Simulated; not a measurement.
# KMgF3: a short molecular-dynamics run

A trajectory of KMgF3, a database structure with 5 atoms that was not relaxed first: 20 steps of 3 fs under a Langevin thermostat at 300 K.

Method: DFT PBE, plane waves, PAW, scalar-relativistic, no spin polarisation.

### 1 The starting structure

The cell holds 5 atoms (F3KMg): a = 4.002 Å, b = 4.002 Å, c = 4.002 Å, α = 90.00°, β = 90.00°, γ = 90.00°.

Coordinates:

```
K Mg F
1.0
     4.00234    0.00000    0.00000
     0.00000    4.00234    0.00000
     0.00000    0.00000    4.00234
K Mg F
1 1 3
Cartesian
  2.0012 2.0012 2.0012
  0.0000 0.0000 0.0000
  2.0012 0.0000 0.0000
  0.0000 2.0012 0.0000
  0.0000 0.0000 2.0012
```

### 2 The run

The input, input.yaml:

```yaml
crystal:
  lattice:
    - [4.00234, 0.0, 0.0]
    - [0.0, 4.00234, 0.0]
    - [0.0, 0.0, 4.00234]
  atoms:
    - { symbol: K, position: [0.5, 0.5, 0.5] }
    - { symbol: Mg, position: [0.0, 0.0, 0.0] }
    - { symbol: F, position: [0.5, 0.0, 0.0] }
    - { symbol: F, position: [0.0, 0.5, 0.0] }
    - { symbol: F, position: [0.0, 0.0, 0.5] }
kpoints:
  mp_grid: { grid: [4, 4, 4] }
magnetization:
  spin_polarized: false
scf:
  occupations: { method: fermi_dirac, width: 0.05 }
hamiltonian:
  pseudopotentials: { kind: paw }
  xc: pbe
basis:
  ecutwfc: 420
md:
  timestep: 3.0
  n_steps: 20
  ensemble: nvt_langevin
  temperature: 300.0
  initial_velocities: maxwell_boltzmann
  seed: 579467
```

Launch:

```sh
dft run input.yaml --threads 2 --pin off --max-ram 2560MiB --backend cpu --events-out ev --progress --plain --runs-dir out
```

The log of the run:

```text
Warning: md: disabling space-group detection — thermal motion breaks the input geometry's symmetry, so no spatial operation reduces the k-mesh or symmetrises the density; time reversal is kept, so that k and −k are solved as one point where they differ and the mesh holds both, and exact exchange and, on two spinor components, a DFT+U term hold to it where the run has them: on two components no moment then forms, and a state that bears one, which a typed moment (crystal.atoms[].spin; refused beside efield: under a hybrid functional) reaches, can lie lower, under hf by electronvolts; crystal.symmetry.detect: false (a key that needs symmetry detection or time reversal refuses this as the deck is read) with time_reversal: false beside it drops time reversal too
Warning: RAYON_NUM_THREADS=2 ignored (pool sized by the plan → 2); use --threads N
Engine: dft, aarch64-unknown-linux-gnu
Pseudopotentials: kind: paw
Pseudopotential: K, paw, valence charge 9, recommended cutoff 420 eV (normal), K.paw
Pseudopotential: Mg, paw, valence charge 10, recommended cutoff 420 eV (normal), Mg.paw
Pseudopotential: F, paw, valence charge 7, recommended cutoff 420 eV (normal), F.paw
Functional definition: PBE
  parameter kappa = 0.804
  parameter beta = 0.06672455060314922
  exchange = pbe_x(kappa = kappa, mu = beta*pi^2/3)
  correlation = pbe_c(beta = beta)
Crystal: 5 atoms, lattice volume = 64.112 Å³
Basis set: ecut = 420 eV, 1237 PW (Γ), exchange–correlation on 54×54×54 points (8 copies of the dense FFT grid, shifted against one another)
Bands: 25, of which v1, the nominal top of the filled ones, is band 20 counted from 1 (19 counted from 0)
Symmetry: 1 space group operations
k-points: 36 of 64 (time reversal used)
Non-local potential: K, projectors of the file, l = 0: 3, l = 1: 2, l = 2: 2
Non-local potential: Mg, projectors of the file, l = 0: 3, l = 1: 2, l = 2: 1
Non-local potential: F, projectors of the file, l = 0: 2, l = 1: 2, l = 2: 1
PAW form: soft (Blöchl's): semilocal exchange-correlation on the pseudo side does not see the compensation charge
PAW one-centre angular grid: K, 110 points (default); XC on 64 Gauss nodes
PAW one-centre angular grid: Mg, 110 points (default); XC on 64 Gauss nodes
PAW one-centre angular grid: F, 110 points (default); XC on 64 Gauss nodes
Initial density: superposition of atomic densities (neutral atoms: chi_scale 0, normalization atom), corrected by the library's trained network
Initial wavefunctions: pseudopotential atomic-orbital guess
Functional: x = pbe(κ = 0.804, μ = 0.2195149727645171), c = pbe(β = 0.06672455060314922)
SCF iter   1: F=—  HF=-5894.716228 eV  |F-HF|=—  |Δ(HF+E_count)|=         —  Δρ=4.86e-4  dr2=3.98e-5  ethr=1.77e-3  ⟨swp⟩=6.2  Hψ=4336  notcnv=0
preconditioner: auto → Resta (q_TF=auto, 2.522 Å⁻¹)  ε∞=2.9  [insulator: Δε(μ)=7.235 eV  Ē_g=19.167 eV  σ=0.050 eV  W_gap=1.00  n_scr=18 (ndim 8)  ℏωp=26.2 eV  f_vac=0.032  D(μ)=0.00/eV (n_scr^D=0)  ε∞_Penn≈2.9]
SCF iter   2: F=—  HF=-5894.715846 eV  |F-HF|=—  |Δ(HF+E_count)|=   3.82e-4  Δρ=2.94e-4  dr2=2.34e-5  ethr=9.94e-8  ⟨swp⟩=3.0  Hψ=2370  notcnv=0  defer=4
SCF iter   3: F=—  HF=-5894.715969 eV  |F-HF|=—  |Δ(HF+E_count)|=   1.23e-4  Δρ=1.42e-4  dr2=6.94e-6  ethr=5.86e-8  ⟨swp⟩=2.0  Hψ=1403  notcnv=0  defer=12
SCF iter   4: F=—  HF=-5894.715980 eV  |F-HF|=—  |Δ(HF+E_count)|=   1.08e-5  Δρ=3.64e-5  dr2=7.28e-7  ethr=1.73e-8  ⟨swp⟩=2.1  Hψ=1393  notcnv=0  defer=12
SCF iter   5: F=—  HF=-5894.715980 eV  |F-HF|=—  |Δ(HF+E_count)|=   3.63e-7  Δρ=2.56e-5  dr2=2.67e-7  ethr=1.82e-9  ⟨swp⟩=2.0  Hψ=1420  notcnv=0  defer=12
SCF iter   6: F=—  HF=-5894.715980 eV  |F-HF|=—  |Δ(HF+E_count)|=   5.49e-8  Δρ=3.88e-6  dr2=6.56e-9  ethr=6.67e-10  ⟨swp⟩=2.0  Hψ=1237  notcnv=0  defer=12
SCF iter   7: F=-5894.715980 eV  HF=-5894.715980 eV  |F-HF|=1.19e-9  |Δ(HF+E_count)|=  1.77e-10  Δρ=1.79e-6  dr2=1.44e-9  ethr=1.25e-11  ⟨swp⟩=4.0  Hψ=3032  notcnv=0
SCF 1 converged in 7 iterations: F = -5894.715980 eV  dr2 = 1.44e-9
md step     0: t =     0.00 fs  T =   240.0 K  F+E_penalty+E_count = -5894.71598046 eV  E_kin = 0.155112 eV  (7 SCF iters)
Initial density: handed on by an earlier stage of this run
Initial wavefunctions: those handed on with the density
iter 1 solved again at ethr=6.64e-6 eV; its pass at ethr=3.10e-3 eV (dr2=2.66e-3 eV) is discarded
SCF iter   1: F=—  HF=-5894.710828 eV  |F-HF|=—  |Δ(HF+E_count)|=         —  Δρ=3.06e-3  dr2=2.67e-3  ethr=6.64e-6  ⟨swp⟩=1.3  Hψ=4581  notcnv=0
preconditioner: auto → Resta (q_TF=auto, 2.522 Å⁻¹)  ε∞=2.9  [insulator: Δε(μ)=7.240 eV  Ē_g=19.171 eV  σ=0.050 eV  W_gap=1.00  n_scr=18 (ndim 8)  ℏωp=26.2 eV  f_vac=0.032  D(μ)=0.00/eV (n_scr^D=0)  ε∞_Penn≈2.9]
SCF iter   2: F=—  HF=-5894.710300 eV  |F-HF|=—  |Δ(HF+E_count)|=   5.28e-4  Δρ=1.59e-3  dr2=7.54e-4  ethr=6.64e-6  ⟨swp⟩=1.1  Hψ=935  notcnv=0
SCF iter   3: F=—  HF=-5894.710177 eV  |F-HF|=—  |Δ(HF+E_count)|=   1.23e-4  Δρ=1.22e-4  dr2=4.52e-6  ethr=1.88e-6  ⟨swp⟩=2.1  Hψ=1427  notcnv=0
SCF iter   4: F=—  HF=-5894.710124 eV  |F-HF|=—  |Δ(HF+E_count)|=   5.30e-5  Δρ=7.98e-5  dr2=2.22e-6  ethr=1.13e-8  ⟨swp⟩=2.0  Hψ=1620  notcnv=0
SCF iter   5: F=—  HF=-5894.710123 eV  |F-HF|=—  |Δ(HF+E_count)|=   4.80e-7  Δρ=2.29e-5  dr2=1.64e-7  ethr=5.56e-9  ⟨swp⟩=2.0  Hψ=1430  notcnv=0
SCF iter   6: F=—  HF=-5894.710124 eV  |F-HF|=—  |Δ(HF+E_count)|=   6.82e-8  Δρ=5.38e-6  dr2=9.69e-9  ethr=4.10e-10  ⟨swp⟩=2.0  Hψ=1615  notcnv=0
SCF iter   7: F=-5894.710124 eV  HF=-5894.710124 eV  |F-HF|=1.63e-10  |Δ(HF+E_count)|=   2.26e-9  Δρ=2.07e-6  dr2=2.10e-9  ethr=1.25e-11  ⟨swp⟩=4.0  Hψ=3203  notcnv=0
SCF 2 converged in 7 iterations: F = -5894.710124 eV  dr2 = 2.10e-9
md step     1: t =     3.00 fs  T =   199.2 K  F+E_penalty+E_count = -5894.71012352 eV  E_kin = 0.128719 eV  (7 SCF iters)
iter 1 solved again at ethr=6.05e-6 eV; its pass at ethr=3.10e-3 eV (dr2=2.42e-3 eV) is discarded
SCF iter   1: F=—  HF=-5894.696194 eV  |F-HF|=—  |Δ(HF+E_count)|=         —  Δρ=2.91e-3  dr2=2.41e-3  ethr=6.05e-6  ⟨swp⟩=1.1  Hψ=4493  notcnv=0
preconditioner: auto → Resta (q_TF=auto, 2.522 Å⁻¹)  ε∞=2.9  [insulator: Δε(μ)=7.236 eV  Ē_g=19.168 eV  σ=0.050 eV  W_gap=1.00  n_scr=18 (ndim 8)  ℏωp=26.2 eV  f_vac=0.035  D(μ)=0.00/eV (n_scr^D=0)  ε∞_Penn≈2.9]
SCF iter   2: F=—  HF=-5894.695706 eV  |F-HF|=—  |Δ(HF+E_count)|=   4.87e-4  Δρ=1.50e-3  dr2=6.58e-4  ethr=6.01e-6  ⟨swp⟩=1.3  Hψ=1084  notcnv=0
SCF iter   3: F=—  HF=-5894.695601 eV  |F-HF|=—  |Δ(HF+E_count)|=   1.06e-4  Δρ=1.62e-4  dr2=8.94e-6  ethr=1.64e-6  ⟨swp⟩=2.1  Hψ=1437  notcnv=0
SCF iter   4: F=—  HF=-5894.695533 eV  |F-HF|=—  |Δ(HF+E_count)|=   6.81e-5  Δρ=1.22e-4  dr2=5.15e-6  ethr=2.24e-8  ⟨swp⟩=2.0  Hψ=1620  notcnv=0
SCF iter   5: F=—  HF=-5894.695532 eV  |F-HF|=—  |Δ(HF+E_count)|=   1.00e-6  Δρ=2.20e-5  dr2=1.51e-7  ethr=1.29e-8  ⟨swp⟩=2.0  Hψ=1417  notcnv=0
SCF iter   6: F=—  HF=-5894.695533 eV  |F-HF|=—  |Δ(HF+E_count)|=   8.03e-7  Δρ=4.34e-6  dr2=6.71e-9  ethr=3.77e-10  ⟨swp⟩=2.0  Hψ=1491  notcnv=0
SCF iter   7: F=-5894.695533 eV  HF=-5894.695533 eV  |F-HF|=2.20e-10  |Δ(HF+E_count)|=   2.03e-9  Δρ=1.47e-6  dr2=1.13e-9  ethr=1.25e-11  ⟨swp⟩=4.0  Hψ=3202  notcnv=0
SCF 3 converged in 7 iterations: F = -5894.695533 eV  dr2 = 1.13e-9
md step     2: t =     6.00 fs  T =   182.3 K  F+E_penalty+E_count = -5894.69553251 eV  E_kin = 0.117850 eV  (7 SCF iters)
[... from here on, the SCF cycles and remarks between the steps are left out ...]
md step     3: t =     9.00 fs  T =   179.0 K  F+E_penalty+E_count = -5894.67574748 eV  E_kin = 0.115685 eV  (7 SCF iters)
md step     4: t =    12.00 fs  T =   156.3 K  F+E_penalty+E_count = -5894.65747577 eV  E_kin = 0.100985 eV  (7 SCF iters)
md step     5: t =    15.00 fs  T =   153.3 K  F+E_penalty+E_count = -5894.64672102 eV  E_kin = 0.099087 eV  (6 SCF iters)
md step     6: t =    18.00 fs  T =   138.8 K  F+E_penalty+E_count = -5894.64228652 eV  E_kin = 0.089677 eV  (6 SCF iters)
md step     7: t =    21.00 fs  T =   134.5 K  F+E_penalty+E_count = -5894.64304627 eV  E_kin = 0.086914 eV  (6 SCF iters)
md step     8: t =    24.00 fs  T =   126.4 K  F+E_penalty+E_count = -5894.64711973 eV  E_kin = 0.081714 eV  (6 SCF iters)
md step     9: t =    27.00 fs  T =    96.4 K  F+E_penalty+E_count = -5894.65412878 eV  E_kin = 0.062308 eV  (6 SCF iters)
md step    10: t =    30.00 fs  T =   109.2 K  F+E_penalty+E_count = -5894.66169591 eV  E_kin = 0.070586 eV  (7 SCF iters)
md step    11: t =    33.00 fs  T =   143.0 K  F+E_penalty+E_count = -5894.66493607 eV  E_kin = 0.092434 eV  (6 SCF iters)
md step    12: t =    36.00 fs  T =   146.0 K  F+E_penalty+E_count = -5894.66170571 eV  E_kin = 0.094371 eV  (6 SCF iters)
md step    13: t =    39.00 fs  T =   120.9 K  F+E_penalty+E_count = -5894.65135755 eV  E_kin = 0.078138 eV  (5 SCF iters)
md step    14: t =    42.00 fs  T =   100.9 K  F+E_penalty+E_count = -5894.63574375 eV  E_kin = 0.065183 eV  (6 SCF iters)
md step    15: t =    45.00 fs  T =   112.2 K  F+E_penalty+E_count = -5894.61740237 eV  E_kin = 0.072496 eV  (6 SCF iters)
md step    16: t =    48.00 fs  T =    84.7 K  F+E_penalty+E_count = -5894.59920812 eV  E_kin = 0.054756 eV  (6 SCF iters)
md step    17: t =    51.00 fs  T =    71.3 K  F+E_penalty+E_count = -5894.58505195 eV  E_kin = 0.046107 eV  (6 SCF iters)
md step    18: t =    54.00 fs  T =    88.0 K  F+E_penalty+E_count = -5894.57783682 eV  E_kin = 0.056878 eV  (7 SCF iters)
md step    19: t =    57.00 fs  T =   132.6 K  F+E_penalty+E_count = -5894.57560414 eV  E_kin = 0.085721 eV  (6 SCF iters)
iter 1 solved again at ethr=5.54e-6 eV; its pass at ethr=3.10e-3 eV (dr2=2.22e-3 eV) is discarded
SCF iter   1: F=—  HF=-5894.580090 eV  |F-HF|=—  |Δ(HF+E_count)|=         —  Δρ=2.17e-3  dr2=2.26e-3  ethr=5.54e-6  ⟨swp⟩=2.0  Hψ=4955  notcnv=0
preconditioner: auto → Resta (q_TF=auto, 2.522 Å⁻¹)  ε∞=2.9  [insulator: Δε(μ)=7.173 eV  Ē_g=19.139 eV  σ=0.050 eV  W_gap=1.00  n_scr=18 (ndim 8)  ℏωp=26.2 eV  f_vac=0.040  D(μ)=0.00/eV (n_scr^D=0)  ε∞_Penn≈2.9]
SCF iter   2: F=—  HF=-5894.579413 eV  |F-HF|=—  |Δ(HF+E_count)|=   6.76e-4  Δρ=9.89e-4  dr2=4.23e-4  ethr=5.54e-6  ⟨swp⟩=2.1  Hψ=1038  notcnv=0
SCF iter   3: F=—  HF=-5894.579302 eV  |F-HF|=—  |Δ(HF+E_count)|=   1.11e-4  Δρ=1.66e-4  dr2=7.99e-6  ethr=1.06e-6  ⟨swp⟩=2.1  Hψ=1506  notcnv=0
SCF iter   4: F=—  HF=-5894.579485 eV  |F-HF|=—  |Δ(HF+E_count)|=   1.83e-4  Δρ=7.87e-5  dr2=2.19e-6  ethr=2.00e-8  ⟨swp⟩=2.0  Hψ=1620  notcnv=0
SCF iter   5: F=—  HF=-5894.579486 eV  |F-HF|=—  |Δ(HF+E_count)|=   5.22e-7  Δρ=2.26e-5  dr2=1.77e-7  ethr=5.48e-9  ⟨swp⟩=2.0  Hψ=1426  notcnv=0
SCF iter   6: F=—  HF=-5894.579486 eV  |F-HF|=—  |Δ(HF+E_count)|=   1.05e-7  Δρ=5.52e-6  dr2=1.30e-8  ethr=4.43e-10  ⟨swp⟩=2.1  Hψ=1458  notcnv=0
SCF iter   7: F=-5894.579486 eV  HF=-5894.579486 eV  |F-HF|=1.77e-9  |Δ(HF+E_count)|=   9.78e-9  Δρ=3.08e-6  dr2=3.41e-9  ethr=1.25e-11  ⟨swp⟩=4.2  Hψ=3226  notcnv=0
SCF 21 converged in 7 iterations: F = -5894.579486 eV  dr2 = 3.41e-9
md step    20: t =    60.00 fs  T =   168.7 K  F+E_penalty+E_count = -5894.57948568 eV  E_kin = 0.109010 eV  (7 SCF iters)
SCF converged after 7 iterations
Free energy (F): -5894.579486 eV
Harris-Foulkes:  -5894.579486 eV  (|F-HF|=1.77e-9)
Internal energy: -5894.579486 eV  (E = F + TS)
E sigma→0 (E₀):  -5894.579486 eV
Fermi energy:    6.397928 eV
--- Per-component energies (eV) ---
  E_band       = -504.519830
  E_kinetic    = 956.751594
  E_local      = -3757.894275  (includes V_loc(G=0)·N_el)
  E_nonlocal   = 327.934796
  E_hartree    = 1368.824970
  E_xc         = -407.213721
  E_vxc        = -513.901250  (∫ρ·V_xc dr)
  E_paw        = -1676.168042  (= ΣΔE_a)
  E_vpaw       = -255.065630  (= ΣTr[D̂ρ^β])
  E_aug_tail   = 0.006214  (compensation charges beyond the density's cutoff)
  E_ewald      = -2706.821023
  E_smearing   = -0.000000  (= −TS)
  E_closure    = 0.000000  (closes the sum)
  Σ components = -5894.579486   (vs F -5894.579486, Δ=0.00e0)
--- Forces (eV/Å), atoms counted from 1 ---
  atom   1  K      0.01355724     0.11269494    -0.11129366
  atom   2  Mg    -1.10141790    -0.15168762     0.33870857
  atom   3  F      1.05322519    -0.02639021     0.37988599
  atom   4  F      0.00906917     0.31246325    -0.29016856
  atom   5  F      0.02547978    -0.24707509    -0.31715529
  max |Σ_I F_I| component: 8.65e-5 eV/Å
--- MD trajectory: 20 steps, t = 0.0 → 60.0 fs ---
  final state: T = 168.7 K   F+E_penalty+E_count = -5894.57948568 eV   E_kin = 0.109010 eV
```

Wall time 46 s (2 threads of Arm Neoverse V1, shared host); peak memory 0.39 GiB.

### 3 Frames and traces

The trajectory, every 2 steps (energies from step 0); msd is the mean square displacement from the start, the centre of mass held:

| time (fs) | T (K) | potential energy change (meV/atom) | msd F (Å²) | msd Mg (Å²) | msd K (Å²) |
| --- | --- | --- | --- | --- | --- |
| 0.0 | 240 | 0.0 | 0.000 | 0.000 | 0.000 |
| 6.0 | 182 | 4.1 | 0.001 | 0.001 | 0.000 |
| 12.0 | 156 | 11.7 | 0.004 | 0.001 | 0.000 |
| 18.0 | 139 | 14.7 | 0.008 | 0.001 | 0.000 |
| 24.0 | 126 | 13.8 | 0.010 | 0.001 | 0.000 |
| 30.0 | 109 | 10.9 | 0.011 | 0.001 | 0.001 |
| 36.0 | 146 | 10.9 | 0.013 | 0.001 | 0.002 |
| 42.0 | 101 | 16.0 | 0.016 | 0.001 | 0.002 |
| 48.0 | 85 | 23.4 | 0.018 | 0.003 | 0.002 |
| 54.0 | 88 | 27.6 | 0.018 | 0.005 | 0.002 |
| 60.0 | 169 | 27.3 | 0.017 | 0.006 | 0.002 |

time (fs), T (K) and a bar:
```
      0.0        240 ##############################
      3.0        199 #######################
      6.0        182 ####################
      9.0        179 ###################
     12.0        156 ###############
     15.0        153 ###############
     18.0        139 ############
     21.0        134 ###########
     24.0        126 ##########
     27.0         96 ####
     30.0        109 #######
     33.0        143 #############
     36.0        146 #############
     39.0        121 #########
     42.0        101 #####
     45.0        112 #######
     48.0         85 ##
     51.0         71 
     54.0         88 ###
     57.0        133 ###########
     60.0        169 #################
```

### 4 Snapshots as a file

Extended XYZ, with forces in eV/Å:

```xyz
5
Lattice="4.002 0.000 0.000 0.000 4.002 0.000 0.000 0.000 4.002" Properties=species:S:1:pos:R:3:forces:R:3 pbc="T T T" time_fs=6.0 T=182 dE=0.0204
K     1.999    2.006    2.003   -0.015    0.005    0.016
Mg   -0.019    0.014    0.017    0.384   -0.057   -0.169
F     2.038   -0.015   -0.022   -0.580    0.076    0.055
F    -0.002    2.012    0.029    0.079   -0.060   -0.067
F    -0.023    0.002    1.997    0.131    0.036    0.164
5
Lattice="4.002 0.000 0.000 0.000 4.002 0.000 0.000 0.000 4.002" Properties=species:S:1:pos:R:3:forces:R:3 pbc="T T T" time_fs=15.0 T=153 dE=0.0693
K     1.997    2.016    2.016   -0.020    0.025    0.017
Mg   -0.029    0.038    0.033    0.653   -0.127   -0.233
F     2.068   -0.027   -0.052   -1.042    0.156    0.142
F    -0.007    2.031    0.080    0.157   -0.070   -0.172
F    -0.045    0.033    2.003    0.252    0.016    0.245
5
Lattice="4.002 0.000 0.000 0.000 4.002 0.000 0.000 0.000 4.002" Properties=species:S:1:pos:R:3:forces:R:3 pbc="T T T" time_fs=24.0 T=126 dE=0.0689
K     2.001    2.018    2.040   -0.029    0.065   -0.022
Mg   -0.026    0.059    0.038    0.511   -0.149   -0.115
F     2.053   -0.025   -0.078   -0.823    0.199    0.263
F     0.007    2.053    0.120    0.093   -0.093   -0.222
F    -0.054    0.069    2.023    0.249   -0.022    0.096
5
Lattice="4.002 0.000 0.000 0.000 4.002 0.000 0.000 0.000 4.002" Properties=species:S:1:pos:R:3:forces:R:3 pbc="T T T" time_fs=30.0 T=109 dE=0.0543
K     2.001    2.017    2.053   -0.023    0.094   -0.047
Mg   -0.015    0.071    0.042    0.249   -0.195   -0.098
F     2.025   -0.013   -0.090   -0.421    0.191    0.324
F     0.018    2.060    0.133    0.010   -0.048   -0.230
F    -0.051    0.082    2.030    0.185   -0.042    0.052
5
Lattice="4.002 0.000 0.000 0.000 4.002 0.000 0.000 0.000 4.002" Properties=species:S:1:pos:R:3:forces:R:3 pbc="T T T" time_fs=36.0 T=146 dE=0.0543
K     2.001    2.013    2.063   -0.019    0.117   -0.077
Mg   -0.004    0.071    0.038   -0.081   -0.123   -0.045
F     1.984   -0.002   -0.106    0.100    0.175    0.371
F     0.016    2.071    0.147   -0.069   -0.115   -0.260
F    -0.039    0.092    2.032    0.069   -0.054    0.011
5
Lattice="4.002 0.000 0.000 0.000 4.002 0.000 0.000 0.000 4.002" Properties=species:S:1:pos:R:3:forces:R:3 pbc="T T T" time_fs=45.0 T=112 dE=0.0986
K     1.997    2.012    2.068    0.003    0.140   -0.093
Mg    0.024    0.076    0.031   -0.668   -0.114    0.088
F     1.933    0.016   -0.122    0.816    0.118    0.404
F     0.000    2.074    0.169   -0.109   -0.060   -0.311
F    -0.031    0.103    2.039   -0.042   -0.083   -0.088
5
Lattice="4.002 0.000 0.000 0.000 4.002 0.000 0.000 0.000 4.002" Properties=species:S:1:pos:R:3:forces:R:3 pbc="T T T" time_fs=54.0 T=88 dE=0.1381
K     1.994    2.021    2.075    0.022    0.148   -0.097
Mg    0.048    0.089    0.026   -1.053   -0.257    0.317
F     1.921    0.034   -0.110    1.099    0.035    0.397
F    -0.019    2.061    0.181   -0.054    0.245   -0.304
F    -0.041    0.126    2.062   -0.014   -0.171   -0.313
5
Lattice="4.002 0.000 0.000 0.000 4.002 0.000 0.000 0.000 4.002" Properties=species:S:1:pos:R:3:forces:R:3 pbc="T T T" time_fs=60.0 T=169 dE=0.1365
K     1.989    2.040    2.085    0.014    0.113   -0.111
Mg    0.045    0.082    0.029   -1.101   -0.152    0.339
F     1.917    0.054   -0.099    1.053   -0.026    0.380
F    -0.043    2.060    0.179    0.009    0.312   -0.290
F    -0.055    0.148    2.067    0.025   -0.247   -0.317
```

### 5 What came out

| quantity | value |
| --- | --- |
| length | 20 steps of 3 fs |
| temperature, first and last step | 240 and 169 K |
| temperature, second half | mean 116 K, from 71 to 169 K |
| potential energy, second half | +19 meV/atom from the start |
| mean square displacement, second half | F 0.016, Mg 0.003, K 0.002 Å² |

Against a set 300 K the second half averages 116 K with a spread of 28 K (in equilibrium 5 atoms would scatter by about 110 K, over a far longer run); 19 meV/atom has gone into potential energy, and a thermostat that acts over some 100 fs has not made it up in 60 fs. No atom gets farther than 0.18 Å from its start, with the drift of the whole removed, against a typical spacing of 2.0 Å. 60 fs on 5 atoms is far too short and small for converged averages.
